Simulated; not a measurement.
# NaCl: response to strain

NaCl is deformed so: zz strain of +1 %. What stress and forces result, by LAPW, PAW and all-electron datasets made for the crystal?

Method: DFT PBEsol, scalar-relativistic.

## (1) The system as given

It takes space group Pm-3m (No. 221, cubic). The conventional cell has a = 2.860 Å, b = 2.860 Å, c = 2.860 Å, α = 90.00°, β = 90.00°, γ = 90.00°. Around Na (site symmetry m-3m) lie 8 Cl at 2.48 Å. Around Cl (site symmetry m-3m) lie 8 Na at 2.48 Å.

As a file:

```
CELL_PARAMETERS angstrom
2.86000 0.00000 0.00000
0.00000 2.86000 0.00000
0.00000 0.00000 2.86000
ATOMIC_POSITIONS crystal
Na 0.00000 0.00000 0.00000
Cl 0.50000 0.50000 0.50000
```

Atoms are numbered in the order of the input: Na1, Cl2.

## (2) After the deformation

Space group Pm-3m before, P4/mmm after.

## (3) All-electron LAPW

File input.yaml:

```yaml
crystal:
  lattice:
    - [2.86, 0.0, 0.0]
    - [0.0, 2.86, 0.0]
    - [0.0, 0.0, 2.8886]
  atoms:
    - { symbol: Na, position: [0.0, 0.0, 0.0] }
    - { symbol: Cl, position: [0.5, 0.5, 0.5] }
kpoints:
  mp_grid: { grid: [9, 9, 9] }
  band_path:
    path:
      - [0.0, 0.0, 0.0]
      - [0.0, 0.5, 0.0]
      - [0.5, 0.5, 0.0]
      - [0.0, 0.0, 0.0]
      - [0.0, 0.0, 0.5]
      - [0.0, 0.5, 0.5]
      - [0.5, 0.5, 0.5]
      - [0.0, 0.0, 0.5]
      - [0.0, 0.5, 0.0]
    npoints: 5
scf:
  occupations: { method: fermi_dirac, width: 0.03 }
hamiltonian:
  xc: pbesol
  pseudopotentials: { kind: all_electron, lapw: { basis_error: 0.0005 } }
output:
  forces: true
  stress: true
  eigenvalues: true
```

The run is started by

```bash
$ dft run input.yaml --threads 1 --pin off --max-ram 3072MiB --backend cpu --events-out ev --progress --plain --runs-dir out
```

Standard output, shortened:

```text
LAPW: plane waves up to 7.862 Å⁻¹, error target 5.0e-4 eV per atom; small_component_spin mean_spin; Na in spheres of 1.263 Å, 9 of its electrons in bands, Dirac shells []; Cl in spheres of 1.222 Å, 15 of its electrons in bands, Dirac shells []
[...]
Pseudopotentials: kind: all_electron
Pseudopotential: Na, LAPW, valence charge 9, Koelling and Harmon's equation, gaussian nucleus
Pseudopotential: Cl, LAPW, valence charge 15, Koelling and Harmon's equation, gaussian nucleus
Functional definition: PBEsol
[...]
Crystal: 2 atoms, lattice volume = 23.628 Å³
Basis set: ecut = 235.52526663834186 eV, 179 PW (Γ), exchange–correlation at level 2
Bands: 16, of which v1, the nominal top of the filled ones, is band 12 counted from 1 (11 counted from 0)
Symmetry: 16 space group operations
Space group: P4/mmm (ITA 123), of the structure as read, at distance tolerance 2.9e-5 Å
k-points: 75 of 729
[...]
SCF iter   1: F=—  HF=-16950.659101 eV  |F-HF|=—  |Δ(HF+E_count)|=         —  Δρ=3.41e-2  dr2=4.08e-1  ethr=1.70e-3  ⟨swp⟩=2.0  Hψ=8192  notcnv=0
[...]
the basis was enlarged: its passes take 888.2 KiB over the memory plan, 1 of 1 planned eigensolver slots
[...]
SCF iter   6: F=-16950.388016 eV  HF=-16950.388016 eV  |F-HF|=3.65e-8  |Δ(HF+E_count)|=   1.53e-6  Δρ=1.25e-5  dr2=1.76e-8  ethr=3.49e-9  ⟨swp⟩=3.0  Hψ=3473  notcnv=0
[...]
NSCF: frozen V_eff on 41 k-points
SCF converged after 6 iterations
Free energy (F): -16950.388016 eV
[...]
E sigma→0 (E₀):  -16950.388016 eV
Fermi energy:    12.683819 eV
[...]
--- Forces (eV/Å), atoms counted from 1 ---
  atom   1  Na    -0.00000000     0.00000000     0.00000000
  atom   2  Cl     0.00000000    -0.00000000     0.00000000
[...]
--- Stress (GPa, compression-positive) ---
       57.891033       0.000000       0.000000
        0.000000      57.891033       0.000000
        0.000000       0.000000      55.416532
  P = ⅓ Tr σ = 57.0662 GPa (570.662 kbar)
--- Band table (eV; the first three rows and the last of 75) ---
  k-point 0: bands = ["-234.1362", "-173.3189", "-173.3154", "-173.3154", "-40.1282", "-12.1614", "-12.1536", "-12.1536", "-6.4358", "9.0753", "9.2514", "9.2514", "16.8150", "16.9497", "17.5796", "27.3664"]
[...]
```

It took 8.2 s on 1 thread of Arm Neoverse V2, shared host; peak memory 0.29 GiB.

In short: pressure 57.07 GPa; gap 4.15 eV, direct at R.

## (4) PAW on the default files

File input.yaml:

```yaml
crystal:
  lattice:
    - [2.86, 0.0, 0.0]
    - [0.0, 2.86, 0.0]
    - [0.0, 0.0, 2.8886]
  atoms:
    - { symbol: Na, position: [0.0, 0.0, 0.0] }
    - { symbol: Cl, position: [0.5, 0.5, 0.5] }
kpoints:
  mp_grid: { grid: [9, 9, 9] }
scf:
  occupations: { method: fermi_dirac, width: 0.03 }
hamiltonian:
  xc: pbesol
  pseudopotentials: { kind: paw }
output:
  forces: true
  stress: true
  eigenvalues: true
  efg: { contact_densities: true }
```

The run is started by

```bash
$ dft run input.yaml --threads 1 --pin off --max-ram 3072MiB --backend cpu --events-out ev --progress --plain --runs-dir out
```

Standard output, shortened:

```text
[...]
Pseudopotentials: kind: paw
Pseudopotential: Na, paw, valence charge 9, recommended cutoff 420 eV (normal)
Pseudopotential: Cl, paw, valence charge 7, recommended cutoff 420 eV (normal)
[... 1 set-up line as earlier in the session ...]
[...]
Crystal: 2 atoms, lattice volume = 23.628 Å³
Basis set: ecut = 420 eV, 461 PW (Γ), exchange–correlation on 40×40×40 points (8 copies of the dense FFT grid, shifted against one another)
Bands: 12, of which v1, the nominal top of the filled ones, is band 8 counted from 1 (7 counted from 0)
[... 2 set-up lines as earlier in the session ...]
k-points: 75 of 729
[...]
SCF iter   1: F=—  HF=-2538.178858 eV  |F-HF|=—  |Δ(HF+E_count)|=         —  Δρ=5.87e-3  dr2=6.36e-3  ethr=1.77e-3  ⟨swp⟩=6.8  Hψ=5617  notcnv=0
[...]
Fermi energy:    12.315965 eV
[...]
--- Forces (eV/Å), atoms counted from 1 ---
  atom   1  Na    -0.00000000     0.00000000     0.00000000
  atom   2  Cl     0.00000000     0.00000000     0.00000000
[...]
--- Stress (GPa, compression-positive) ---
       57.871856       0.000000       0.000000
        0.000000      57.871856       0.000000
        0.000000       0.000000      55.397162
  P = ⅓ Tr σ = 57.0470 GPa (570.470 kbar)
--- PAW observables at the nuclei: V_zz in 10²¹ V/m², potentials from the cell's mean, atoms counted from 1 ---
  atom   1  Na V_zz =    -0.052586   η = 0.0000   by run symmetry: allowed
            electrostatic potential = -982.677923 V   contact ρ = 5877.410399 e/Å³
  atom   2  Cl V_zz =    +0.572468   η = 0.0000   by run symmetry: allowed
            electrostatic potential = -1780.509178 V   contact ρ = 24015.287292 e/Å³
--- Band table (eV; the first three rows and the last of 75) ---
  k-point 0: bands = ["-40.4568", "-12.4857", "-12.4780", "-12.4780", "-6.8017", "8.7086", "8.8846", "8.8846", "16.4455", "16.5799", "17.2142", "26.9951"]
[...]
```

It took 2 s on 1 thread of Arm Neoverse V2, shared host; peak memory 0.3 GiB.

This run gives: pressure 57.05 GPa; gap on the k mesh 4.49 eV (an odd mesh misses the zone boundary); Vzz Na1 -0.05 (η = 0.00), Cl2 0.57 (η = 0.00) (10²¹ V/m²).

## (5) All-electron PAW on datasets made for the crystal

Changes to input.yaml since step 4:

```diff
@@ -14,3 +14,3 @@
   xc: pbesol
-  pseudopotentials: { kind: paw }
+  pseudopotentials: { kind: all_electron, datasets: crystal }
 output:
```

The run is started by

```bash
$ dft run input.yaml --threads 1 --pin off --max-ram 3072MiB --backend cpu --events-out ev --progress --plain --runs-dir out
```

Standard output, shortened:

```text
[...]
[... 1 set-up line as earlier in the session ...]
Pseudopotential: Na, paw, valence charge 9, recommended cutoff 280 eV (normal), Koelling and Harmon's equation, gaussian nucleus
Pseudopotential: Cl, paw, valence charge 7, recommended cutoff 280 eV (normal), Koelling and Harmon's equation, gaussian nucleus
[... 1 set-up line as earlier in the session ...]
[...]
Crystal: 2 atoms, lattice volume = 23.628 Å³
Basis set: ecut = 280 eV, 251 PW (Γ), exchange–correlation on 32×32×32 points (8 copies of the dense FFT grid, shifted against one another)
Bands: 12, of which v1, the nominal top of the filled ones, is band 8 counted from 1 (7 counted from 0)
[... 2 set-up lines as earlier in the session ...]
k-points: 75 of 729
[...]
--- Forces (eV/Å), atoms counted from 1 ---
  atom   1  Na    -0.00000000    -0.00000000     0.00000000
  atom   2  Cl     0.00000000     0.00000000     0.00000000
[...]
--- Stress (GPa, compression-positive) ---
       57.892341       0.000000       0.000000
        0.000000      57.892341       0.000000
        0.000000       0.000000      55.417228
  P = ⅓ Tr σ = 57.0673 GPa (570.673 kbar)
--- PAW observables at the nuclei: V_zz in 10²¹ V/m², potentials from the cell's mean, atoms counted from 1 ---
  atom   1  Na V_zz =    -0.061036   η = 0.0000   by run symmetry: allowed
            electrostatic potential = -981.599272 V   contact ρ = 5880.195724 e/Å³
  atom   2  Cl V_zz =    +0.564850   η = 0.0000   by run symmetry: allowed
            electrostatic potential = -1778.831952 V   contact ρ = 24039.948654 e/Å³
--- Band table (eV; the first three rows and the last of 75) ---
  k-point 0: bands = ["-40.1282", "-12.1614", "-12.1536", "-12.1536", "-6.4358", "9.0754", "9.2514", "9.2514", "16.8151", "16.9497"]
[...]
```

It took 4.3 s on 1 thread of Arm Neoverse V2, shared host; peak memory 0.38 GiB.

In short: pressure 57.07 GPa; gap on the k mesh 4.49 eV (an odd mesh misses the zone boundary); Vzz Na1 -0.06 (η = 0.00), Cl2 0.56 (η = 0.00) (10²¹ V/m²).

## (6) Side by side

Stress (GPa, compression positive):

```csv
method,xx,yy,zz,yz,xz,xy
LAPW,57.89,57.89,55.42,0.00,0.00,0.00
PAW,57.87,57.87,55.40,0.00,0.00,0.00
crystal datasets,57.89,57.89,55.42,0.00,0.00,0.00
```

| method | pressure (GPa) | gap on the k mesh (eV) | Vzz Na1 (10²¹ V/m²) | Vzz Cl2 (10²¹ V/m²) | SCF cycles, all passes |
| --- | --- | --- | --- | --- | --- |
| LAPW | 57.07 | 4.49 | – | – | 6 |
| PAW | 57.05 | 4.49 | -0.05 | 0.57 | 6 |
| crystal datasets | 57.07 | 4.49 | -0.06 | 0.56 | 7 |

## (7) What came out

| quantity | value |
| --- | --- |
| pressure | LAPW 57.07, PAW 57.05, crystal datasets 57.07 GPa |
| largest shear or deviatoric stress (LAPW) | 1.65 GPa |

The largest part of the stress beyond the pressure is 1.65 GPa in size, in the zz component; the atoms are carried along and not relaxed. No run of the undeformed cell stands beside it, so the pressure holds what the given cell had before the change. PAW: stress within 0.02 GPa of LAPW. Crystal datasets: stress within 0.01 GPa of LAPW.
